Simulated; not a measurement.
**C2H11GeNSi: inputs that go wrong**

3 inputs were typed for C2H11GeNSi. Each is run as it stands; the log then has to tell whether the result can be used.

Computed with an electronic-structure code, Gaussian basis. Level: the settings change from run to run.

## Step 1: The molecule

The geometry comes from an earlier relaxation with PBE0-D4 in a triple-zeta def2 set; it is a stationary point, not always the lowest conformer.

SMILES `C[SiH](C)[NH][GeH3]`, 16 atoms, charge 0, spin multiplicity 1.

Atoms are counted from 1 here; the program's logs count them from 0.

Bond lengths: C1–Si2 1.869 Å, C1–H6 1.094 Å, C1–H7 1.093 Å, C1–H8 1.092 Å, Si2–C3 1.872 Å, Si2–N4 1.727 Å, Si2–H9 1.492 Å, C3–H10 1.093 Å, C3–H11 1.094 Å, C3–H12 1.094 Å, N4–Ge5 1.835 Å, N4–H13 1.010 Å, Ge5–H14 1.539 Å, Ge5–H15 1.545 Å, Ge5–H16 1.535 Å. Angles: Si2–C1–H6 110.9°, Si2–C1–H7 110.9°, Si2–C1–H8 111.0°, H6–C1–H7 107.5°, H6–C1–H8 108.0°, H7–C1–H8 108.3°, C1–Si2–C3 109.4°, C1–Si2–N4 109.7°, C1–Si2–H9 110.6°, C3–Si2–N4 113.5°, C3–Si2–H9 108.2°, N4–Si2–H9 105.5°, Si2–C3–H10 111.0°, Si2–C3–H11 111.1°, Si2–C3–H12 111.1°, H10–C3–H11 107.8°, H10–C3–H12 107.9°, H11–C3–H12 107.8° and more.

Geometry (Å):

```xyz
16
charge 0, multiplicity 1
C    -1.2908    0.7721    1.6920
Si    0.1028    0.2946    0.5422
C     1.0770   -1.1140    1.2978
N    -0.5330   -0.0701   -1.0211
Ge    0.2894    0.1794   -2.6423
H    -1.9975   -0.0544    1.8135
H    -0.9091    1.0264    2.6844
H    -1.8406    1.6327    1.3051
H     1.0304    1.4447    0.3363
H     1.9010   -1.4139    0.6455
H     0.4419   -1.9900    1.4586
H     1.5003   -0.8258    2.2645
H    -1.3371   -0.6799   -1.0586
H    -0.7947    0.4208   -3.7082
H     1.1299   -1.0461   -3.0648
H     1.2076    1.4009   -2.5006
```

## Step 2: Try 1

File in.yaml:

```yaml
crystal:
  periodic: [false, false, false]
  atoms:
    - {symbol: C, position_ang: [-1.355379, 0.810698, 1.776559]}
    - {symbol: Si, position_ang: [0.107922, 0.309368, 0.569348]}
    - {symbol: C, position_ang: [1.130869, -1.169671, 1.362723]}
    - {symbol: N, position_ang: [-0.559678, -0.073594, -1.072102]}
    - {symbol: Ge, position_ang: [0.303902, 0.188366, -2.774412]}
    - {symbol: H, position_ang: [-2.097414, -0.057163, 1.904129]}
    - {symbol: H, position_ang: [-0.954564, 1.077712, 2.818629]}
    - {symbol: H, position_ang: [-1.932653, 1.714313, 1.370336]}
    - {symbol: H, position_ang: [1.081875, 1.516965, 0.353140]}
    - {symbol: H, position_ang: [1.996066, -1.484618, 0.677726]}
    - {symbol: H, position_ang: [0.463973, -2.089538, 1.531486]}
    - {symbol: H, position_ang: [1.575343, -0.867046, 2.377718]}
    - {symbol: H, position_ang: [-1.403902, -0.713921, -1.111529]}
    - {symbol: H, position_ang: [-0.834420, 0.441866, -3.893562]}
    - {symbol: H, position_ang: [1.186379, -1.098417, -3.217996]}
    - {symbol: H, position_ang: [1.267951, 1.470952, -2.625679]}
basis:
  gaussian: {orbitals: def2-mTZVPP}
magnetization: {spin_polarized: true, initial_magnetization: 1}
hamiltonian: {xc: {name: B97M-V}}
scf: {lower_state_search: off}
```

Started as:

```console
> dft run in.yaml --threads 4 --pin off --events-out ev --progress --plain --max-ram 11315MiB
```

The program printed:

```text
Error: a molecule whose nuclei and cores have a total charge of 76 cannot have a net charge of 0 together with 1 unpaired electrons
```

Run time: 0.05 s. Hardware: 4 threads of Arm Neoverse V1, shared host.

What is wrong: Refused before any calculation. The number of unpaired electrons doesn't fit the electron count. Its coordinates are also moved off the relaxed structure (shortest distance 1.06 Å, against 1.01 Å), and have to be restored too. Cure: make charge and initial_magnetization agree: an even electron count takes an even number of unpaired electrons.

## Step 3: Try 2

File in.yaml:

```yaml
crystal:
  periodic: [false, false, false]
  atoms:
    - {symbol: C, position_ang: [-1.290837, 0.772094, 1.691961]}
    - {symbol: Si, position_ang: [0.102783, 0.294636, 0.542236]}
    - {symbol: C, position_ang: [1.077018, -1.113972, 1.297831]}
    - {symbol: N, position_ang: [-0.533027, -0.070090, -1.021050]}
    - {symbol: Ge, position_ang: [0.289431, 0.179396, -2.642297]}
    - {symbol: H, position_ang: [-1.997537, -0.054441, 1.813456]}
    - {symbol: H, position_ang: [-0.909109, 1.026392, 2.684409]}
    - {symbol: H, position_ang: [-1.840622, 1.632679, 1.305082]}
    - {symbol: H, position_ang: [1.030358, 1.444728, 0.336323]}
    - {symbol: H, position_ang: [1.901015, -1.413922, 0.645454]}
    - {symbol: H, position_ang: [0.441879, -1.990036, 1.458558]}
    - {symbol: H, position_ang: [1.500327, -0.825758, 2.264493]}
    - {symbol: H, position_ang: [-1.337050, -0.679925, -1.058599]}
    - {symbol: H, position_ang: [-0.794686, 0.420825, -3.708154]}
    - {symbol: H, position_ang: [1.129885, -1.046111, -3.064758]}
    - {symbol: H, position_ang: [1.207573, 1.400907, -2.500647]}
basis:
  gaussian: {orbitals: cc-pVTZ}
magnetization: {spin_polarized: true, initial_magnetization: 8}
hamiltonian: {xc: {name: rPW86-PBE}}
scf: {lower_state_search: off}
output: {forces: true}
```

The command is unchanged.

The program printed:

```text
Functional definition: rPW86-PBE
  name "rPW86-PBE"
  cite "Murray, Lee & Langreth, J. Chem. Theory Comput. 5, 2754 (2009) doi:10.1021/ct900365q"
  cite "Perdew, Burke & Ernzerhof, Phys. Rev. Lett. 77, 3865 (1996) doi:10.1103/PhysRevLett.77.3865"
  parent pbe
  exchange = rpw86_x
  correlation = pbe_c
these checks for a lower state are left out or cut short: stability, starts, cluster_reference, orbital_swaps, neighbouring_geometries, increment
1795 factors; their error is unknown
mean field evaluation 1: about -68121.1409 eV, gradient 7.8e1 eV
mean field evaluation 2: about -67582.1743 eV, gradient 2.4e2 eV
mean field evaluation 4: about -68029.9506 eV, gradient 1.1e2 eV
mean field evaluation 8: about -68153.5938 eV, gradient 1.1e0 eV
mean field evaluation 16: about -68153.6522 eV, gradient 2.2e-6 eV
mean field -68153.65224217 eV, -2504.6005236950 hartree, gradient 2.4e-6 eV, S^2 20.009229; 0 other end points of the search recorded, 0 dependent functions left out
the calculation of the forces begins
reference -68153.65241002 eV, -2504.6005298636 hartree; 42, 34 occupied and 279, 287 virtual orbitals, 1795 factors
Total energy: -68153.65241002 eV, -2504.6005298636 hartree
Atom 0 at    -1.290837     0.772094     1.691961 Å, force    -2.699699     1.690365     2.779867 eV/Å
Atom 1 at     0.102783     0.294636     0.542236 Å, force     2.088359    -1.057407    -0.518266 eV/Å
Atom 2 at     1.077018    -1.113972     1.297831 Å, force     0.893196    -1.062627     0.631723 eV/Å
Atom 3 at    -0.533027    -0.070090    -1.021050 Å, force    -1.839306    -0.693508     3.378888 eV/Å
Atom 4 at     0.289431     0.179396    -2.642297 Å, force     0.356149    -1.838948     0.182052 eV/Å
Atom 5 at    -1.997537    -0.054441     1.813456 Å, force     0.116830    -1.040165    -0.568268 eV/Å
Atom 6 at    -0.909109     1.026392     2.684409 Å, force     0.687659     0.056066     0.058370 eV/Å
Atom 7 at    -1.840622     1.632679     1.305082 Å, force     0.064074     0.590696    -0.687787 eV/Å
Atom 8 at     1.030358     1.444728     0.336323 Å, force     0.282982     1.191339     0.338878 eV/Å
Atom 9 at     1.901015    -1.413922     0.645454 Å, force     0.215428    -0.068891    -0.498209 eV/Å
Atom 10 at     0.441879    -1.990036     1.458558 Å, force    -0.431006    -0.123686    -0.141711 eV/Å
Atom 11 at     1.500327    -0.825758     2.264493 Å, force    -0.111767     0.487873     0.145346 eV/Å
Atom 12 at    -1.337050    -0.679925    -1.058599 Å, force    -1.791970    -0.614245    -0.171883 eV/Å
Atom 13 at    -0.794686     0.420825    -3.708154 Å, force    -3.699577     1.362984    -3.951615 eV/Å
Atom 14 at     1.129885    -1.046111    -3.064758 Å, force     2.834013    -4.229804    -1.420962 eV/Å
Atom 15 at     1.207573     1.400907    -2.500647 Å, force     3.034634     5.349957     0.443576 eV/Å
Dipole moment:    -0.174101     0.005452     0.721348 e Å
Checks for a lower state left out: stability, starts, cluster_reference, orbital_swaps, neighbouring_geometries, increment
```

Wall time 17 s (4 threads of Arm Neoverse V1, shared host); peak memory 0.62 GiB.

What is wrong: It ended without an error, which proves nothing about the input. The spin is set far too high for this molecule. It asks for 8 unpaired electrons; the ground state has 0. Its energy belongs to an excited spin state, not the ground state. To mend it, set initial_magnetization back to that of the ground state.

## Step 4: Try 3

File in.yaml:

```yaml
crystal:
  periodic: [false, false, false]
  atoms:
    - {symbol: C, position_ang: [-1.290837, 0.772094, 1.691961]}
    - {symbol: Si, position_ang: [0.102783, 0.294636, 0.542236]}
    - {symbol: C, position_ang: [1.077018, -1.113972, 1.297831]}
    - {symbol: N, position_ang: [-0.533027, -0.070090, -1.021050]}
    - {symbol: Ge, position_ang: [0.289431, 0.179396, -2.642297]}
    - {symbol: H, position_ang: [-1.997537, -0.054441, 1.813456]}
    - {symbol: H, position_ang: [-0.909109, 1.026392, 2.684409]}
    - {symbol: H, position_ang: [-1.840622, 1.632679, 1.305082]}
    - {symbol: H, position_ang: [1.030358, 1.444728, 0.336323]}
    - {symbol: H, position_ang: [1.901015, -1.413922, 0.645454]}
    - {symbol: H, position_ang: [0.441879, -1.990036, 1.458558]}
    - {symbol: H, position_ang: [1.500327, -0.825758, 2.264493]}
    - {symbol: H, position_ang: [-1.337050, -0.679925, -1.058599]}
    - {symbol: Xx, position_ang: [-0.794686, 0.420825, -3.708154]}
    - {symbol: H, position_ang: [1.129885, -1.046111, -3.064758]}
    - {symbol: H, position_ang: [1.207573, 1.400907, -2.500647]}
basis:
  gaussian: {orbitals: def2-SVP}
total_charge: -1
magnetization: {spin_polarized: true, initial_magnetization: 1}
hamiltonian: {xc: {name: BHLYP}}
```

Launched as before.

The program printed:

```text
Error: YAML parse error: error: line 17 column 16: `Xx` is not an element symbol (H … Og, case-exact)
  --> <input>:17:16
   |
15 |     - {symbol: H, position_ang: [1.500327, -0.825758, 2.264493]}
16 |     - {symbol: H, position_ang: [-1.337050, -0.679925, -1.058599]}
17 |     - {symbol: Xx, position_ang: [-0.794686, 0.420825, -3.708154]}
   |                ^ `Xx` is not an element symbol (H … Og, case-exact)
18 |     - {symbol: H, position_ang: [1.129885, -1.046111, -3.064758]}
19 |     - {symbol: H, position_ang: [1.207573, 1.400907, -2.500647]}
   |
```

It took 0.05 s on 4 threads of Arm Neoverse V1, shared host.

**Diagnosis.** Refused before any calculation. An element symbol is wrong. It also asks for charge -1 and multiplicity 2, another species or state than the molecule above. Fix: correct the symbol, and set charge and spin to those of the species named.

## Step 5: How the tries ended

```csv
try,level,ended,cause,time
1,B97M-V/def2-mTZVPP,refused,the number of unpaired electrons doesn't fit the electron count,0.05 s
2,rPW86-PBE/cc-pVTZ,converged,the spin is set far too high for this molecule,17 s
3,BHLYP/def2-SVP,refused,an element symbol is wrong,0.05 s
```

**Reading.** 2 refused, 1 converged. A refusal costs next to no computing time. The dangerous case is the input that converges on a wrong geometry, charge, spin, basis or grid: often only a look at the input shows it.
